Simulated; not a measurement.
# NbRu: response to strain

Aim: deform NbRu (zz strain of +2 %) and compute stress, forces and field gradients with LAPW, PAW and all-electron datasets made for the crystal.

Method: DFT PBEsol, scalar-relativistic.

**1. The starting structure**

The structure is tetragonal, space group P4/mmm (No. 123). The conventional cell has a = 3.000 Å, b = 3.000 Å, c = 3.380 Å, α = 90.00°, β = 90.00°, γ = 90.00°. Around Nb (site symmetry 4/mmm) lie 8 Ru at 2.71 Å and 4 Nb at 3.00 Å. Ru (site symmetry 4/mmm) has 8 Nb at 2.71 Å and 4 Ru at 3.00 Å as nearest neighbours.

Structure file:

```cif
data_structure
_symmetry_space_group_name_H-M 'P 1'
_symmetry_Int_Tables_number 1
_cell_length_a 3.0000
_cell_length_b 3.0000
_cell_length_c 3.3800
_cell_angle_alpha 90.000
_cell_angle_beta 90.000
_cell_angle_gamma 90.000
_cell_volume 30.42
loop_
_atom_site_label
_atom_site_type_symbol
_atom_site_fract_x
_atom_site_fract_y
_atom_site_fract_z
_atom_site_occupancy
Nb1 Nb 0.00000 0.00000 0.00000 1
Ru1 Ru 0.50000 0.50000 0.50000 1
```

Atoms are numbered in the order of the input: Nb1, Ru2.

**2. The deformed structure**

Space group P4/mmm before, P4/mmm after.

**3. LAPW, all electrons**

input.yaml

```yaml
crystal:
  lattice:
    - [3.0, 0.0, 0.0]
    - [0.0, 3.0, 0.0]
    - [0.0, 0.0, 3.4476]
  atoms:
    - { symbol: Nb, position: [0.0, 0.0, 0.0] }
    - { symbol: Ru, position: [0.5, 0.5, 0.5] }
kpoints:
  mp_grid: { grid: [11, 11, 10] }
  band_path:
    path:
      - [0.0, 0.0, 0.0]
      - [0.0, 0.5, 0.0]
      - [0.5, 0.5, 0.0]
      - [0.0, 0.0, 0.0]
      - [0.0, 0.0, 0.5]
      - [0.0, 0.5, 0.5]
      - [0.5, 0.5, 0.5]
      - [0.0, 0.0, 0.5]
      - [0.0, 0.5, 0.0]
    npoints: 5
scf:
  occupations: { method: fermi_dirac, width: 0.05 }
hamiltonian:
  xc: pbesol
  pseudopotentials: { kind: all_electron, lapw: { basis_error: 0.0005 } }
output:
  forces: true
  stress: true
  eigenvalues: true
```

On the command line:

```
> dft run input.yaml --threads 1 --pin off --max-ram 3072MiB --backend cpu --events-out ev --progress --plain --runs-dir out
```

What it wrote, shortened:

```text
LAPW: plane waves up to 8.426 Å⁻¹, error target 5.0e-4 eV per atom; small_component_spin mean_spin; Nb in spheres of 1.340 Å, 31 of its electrons in bands, Dirac shells []; Ru in spheres of 1.393 Å, 26 of its electrons in bands, Dirac shells []
[...]
Pseudopotentials: kind: all_electron
Pseudopotential: Nb, LAPW, valence charge 31, Koelling and Harmon's equation, gaussian nucleus
Pseudopotential: Ru, LAPW, valence charge 26, Koelling and Harmon's equation, gaussian nucleus
Functional definition: PBEsol
[...]
Crystal: 2 atoms, lattice volume = 31.028 Å³
Basis set: ecut = 270.50220397238445 eV, 313 PW (Γ), exchange–correlation at level 2
Bands: 35, of which v1, the nominal top of the filled ones, is band 29 counted from 1 (28 counted from 0)
Symmetry: 16 space group operations
Space group: P4/mmm (ITA 123), of the structure as read, at distance tolerance 3.1e-5 Å
k-points: 126 of 1210
[...]
SCF iter   1: F=—  HF=-227123.464869 eV  |F-HF|=—  |Δ(HF+E_count)|=         —  Δρ=5.44e-2  dr2=9.15e-1  ethr=1.60e-3  ⟨swp⟩=2.0  Hψ=27149  notcnv=0
[...]
the basis was enlarged: its passes take 517.8 KiB over the memory plan, 1 of 1 planned eigensolver slots
[...]
SCF iter  10: F=-227122.268437 eV  HF=-227122.268437 eV  |F-HF|=4.47e-8  |Δ(HF+E_count)|=   1.24e-7  Δρ=1.10e-5  dr2=4.08e-8  ethr=1.22e-9  ⟨swp⟩=2.0  Hψ=12992  notcnv=0
[...]
NSCF: frozen V_eff on 41 k-points
SCF converged after 10 iterations
Free energy (F): -227122.268437 eV
[...]
E sigma→0 (E₀):  -227122.257580 eV
Entropy (-TS):   -0.021713 eV (-10.857 meV/atom)
Fermi energy:    23.231301 eV
[...]
--- Forces (eV/Å), atoms counted from 1 ---
  atom   1  Nb    -0.00000000     0.00000000     0.00000000
  atom   2  Ru    -0.00000000     0.00000000     0.00000000
[...]
--- Stress (GPa, compression-positive) ---
        0.035320       0.000000       0.000000
        0.000000       0.035320       0.000000
        0.000000       0.000000      -1.813044
  P = ⅓ Tr σ = -0.5808 GPa (-5.808 kbar)
--- Band table (eV; the first three rows and the last of 126) ---
[...]
```

Wall time 44 s (1 thread of Arm Neoverse V2, shared host); peak memory 0.6 GiB.

In short: pressure -0.58 GPa; no gap.

**4. PAW with frozen cores**

input.yaml

```yaml
crystal:
  lattice:
    - [3.0, 0.0, 0.0]
    - [0.0, 3.0, 0.0]
    - [0.0, 0.0, 3.4476]
  atoms:
    - { symbol: Nb, position: [0.0, 0.0, 0.0] }
    - { symbol: Ru, position: [0.5, 0.5, 0.5] }
kpoints:
  mp_grid: { grid: [11, 11, 10] }
scf:
  occupations: { method: fermi_dirac, width: 0.05 }
hamiltonian:
  xc: pbesol
  pseudopotentials: { kind: paw }
output:
  forces: true
  stress: true
  eigenvalues: true
  efg: { contact_densities: true }
```

On the command line:

```
> dft run input.yaml --threads 1 --pin off --max-ram 3072MiB --backend cpu --events-out ev --progress --plain --runs-dir out
```

What it wrote, shortened:

```text
Nb, Ru: output.efg is read without spin–orbit coupling, which moves field gradients at and beside such atoms by some per cent and up to a factor of two; PAW files take it under magnetization.noncollinear and magnetization.spin_orbit
[...]
Pseudopotentials: kind: paw
Pseudopotential: Nb, paw, valence charge 13, recommended cutoff 420 eV (normal)
Pseudopotential: Ru, paw, valence charge 16, recommended cutoff 420 eV (normal)
Functional definition: PBEsol
[...]
Crystal: 2 atoms, lattice volume = 31.028 Å³
Basis set: ecut = 420 eV, 611 PW (Γ), exchange–correlation on 48×48×48 points (8 copies of the dense FFT grid, shifted against one another)
Bands: 19, of which v1, the nominal top of the filled ones, is band 15 counted from 1 (14 counted from 0)
Symmetry: 16 space group operations
Space group: P4/mmm (ITA 123), of the structure as read, at distance tolerance 3.1e-5 Å
k-points: 126 of 1210
[...]
  atom   1  Nb    -0.00000000     0.00000000     0.00000000
  atom   2  Ru     0.00000000     0.00000000     0.00000000
[...]
--- Stress (GPa, compression-positive) ---
        0.042582       0.000000       0.000000
        0.000000       0.042582       0.000000
        0.000000       0.000000      -1.787217
  P = ⅓ Tr σ = -0.5674 GPa (-5.674 kbar)
--- PAW observables at the nuclei: V_zz in 10²¹ V/m², potentials from the cell's mean, atoms counted from 1 ---
  atom   1  Nb V_zz =    +0.147612   η = 0.0000   by run symmetry: allowed
            electrostatic potential = -6147.438173 V   contact ρ = 540053.774951 e/Å³
  atom   2  Ru V_zz =    +3.679446   η = 0.0000   by run symmetry: allowed
            electrostatic potential = -6803.137929 V   contact ρ = 718386.185422 e/Å³
--- Band table (eV; the first three rows and the last of 126) ---
  k-point 0: bands = ["-51.6692", "-34.1539", "-21.7141", "-21.6233", "-21.6233", "-10.1677", "-9.9409", "-9.9409", "13.6071", "15.2696", "15.5608", "18.7556", "18.7556", "19.8820", "21.1498", "22.7792", "24.8086", "25.0235", "25.0235"]
[...]
```

It took 5.5 s on 1 thread of Arm Neoverse V2, shared host; peak memory 0.41 GiB.

This run gives: pressure -0.57 GPa; no gap; Vzz Nb1 0.15 (η = 0.00), Ru2 3.68 (η = 0.00) (10²¹ V/m²).

**5. Datasets made for this crystal**

input.yaml, as its differences from that of step 4:

```diff
@@ -14,3 +14,3 @@
   xc: pbesol
-  pseudopotentials: { kind: paw }
+  pseudopotentials: { kind: all_electron, datasets: crystal }
 output:
```

On the command line:

```
> dft run input.yaml --threads 1 --pin off --max-ram 3072MiB --backend cpu --events-out ev --progress --plain --runs-dir out
```

What it wrote, shortened:

```text
[...]
band count auto-derived: 21 (N_el = 29.0; filled up to band 15; 19 by the electrons, moments and atoms)
Nb, Ru: output.efg is read without spin–orbit coupling, which moves field gradients at and beside such atoms by some per cent and up to a factor of two; PAW files take it under magnetization.noncollinear and magnetization.spin_orbit
[...]
Pseudopotentials: kind: all_electron
Pseudopotential: Nb, paw, valence charge 13, recommended cutoff 260 eV (normal), Koelling and Harmon's equation, gaussian nucleus
Pseudopotential: Ru, paw, valence charge 16, recommended cutoff 260 eV (normal), Koelling and Harmon's equation, gaussian nucleus
Functional definition: PBEsol
[...]
Crystal: 2 atoms, lattice volume = 31.028 Å³
Basis set: ecut = 260 eV, 277 PW (Γ), exchange–correlation on 32×32×40 points (8 copies of the dense FFT grid, shifted against one another)
[...]
  atom   1  Nb    -0.00000000    -0.00000000     0.00000000
  atom   2  Ru    -0.00000000     0.00000000     0.00000000
[...]
--- Stress (GPa, compression-positive) ---
        0.037118       0.000000       0.000000
        0.000000       0.037118       0.000000
        0.000000       0.000000      -1.810537
  P = ⅓ Tr σ = -0.5788 GPa (-5.788 kbar)
--- PAW observables at the nuclei: V_zz in 10²¹ V/m², potentials from the cell's mean, atoms counted from 1 ---
  atom   1  Nb V_zz =    +0.161686   η = 0.0000   by run symmetry: allowed
            electrostatic potential = -6145.609443 V   contact ρ = 540108.727925 e/Å³
  atom   2  Ru V_zz =    +3.818152   η = 0.0000   by run symmetry: allowed
            electrostatic potential = -6801.438965 V   contact ρ = 718414.674949 e/Å³
--- Band table (eV; the first three rows and the last of 126) ---
  k-point 0: bands = ["-49.4258", "-31.9180", "-19.4711", "-19.3807", "-19.3807", "-7.9295", "-7.7028", "-7.7028", "15.8405", "17.5036", "17.7946", "20.9909", "20.9909", "22.1174", "23.3868", "25.0164", "27.0459", "27.2610", "27.2610"]
[...]
```

Wall time 16 s (1 thread of Arm Neoverse V2, shared host); peak memory 0.66 GiB.

In short: pressure -0.58 GPa; no gap; Vzz Nb1 0.16 (η = 0.00), Ru2 3.82 (η = 0.00) (10²¹ V/m²).

**6. Side by side**

Stress (GPa, compression positive):

```csv
method,xx,yy,zz,yz,xz,xy
LAPW,0.04,0.04,-1.81,0.00,0.00,0.00
PAW,0.04,0.04,-1.79,0.00,0.00,0.00
crystal datasets,0.04,0.04,-1.81,0.00,0.00,0.00
```

| method | pressure (GPa) | Vzz Nb1 (10²¹ V/m²) | Vzz Ru2 (10²¹ V/m²) | SCF cycles, all passes |
| --- | --- | --- | --- | --- |
| LAPW | -0.58 | – | – | 10 |
| PAW | -0.57 | 0.15 | 3.68 | 6 |
| crystal datasets | -0.58 | 0.16 | 3.82 | 10 |

**7. Outcome**

| quantity | value |
| --- | --- |
| pressure | LAPW -0.58, PAW -0.57, crystal datasets -0.58 GPa |
| largest shear or deviatoric stress (LAPW) | 1.23 GPa |

In words: The largest part of the stress beyond the pressure is 1.23 GPa in size, in the zz component; the atoms are carried along and not relaxed. No run of the undeformed cell stands beside it, so the pressure holds what the given cell had before the change. PAW: stress within 0.03 GPa of LAPW. Crystal datasets: stress within 0.01 GPa of LAPW.
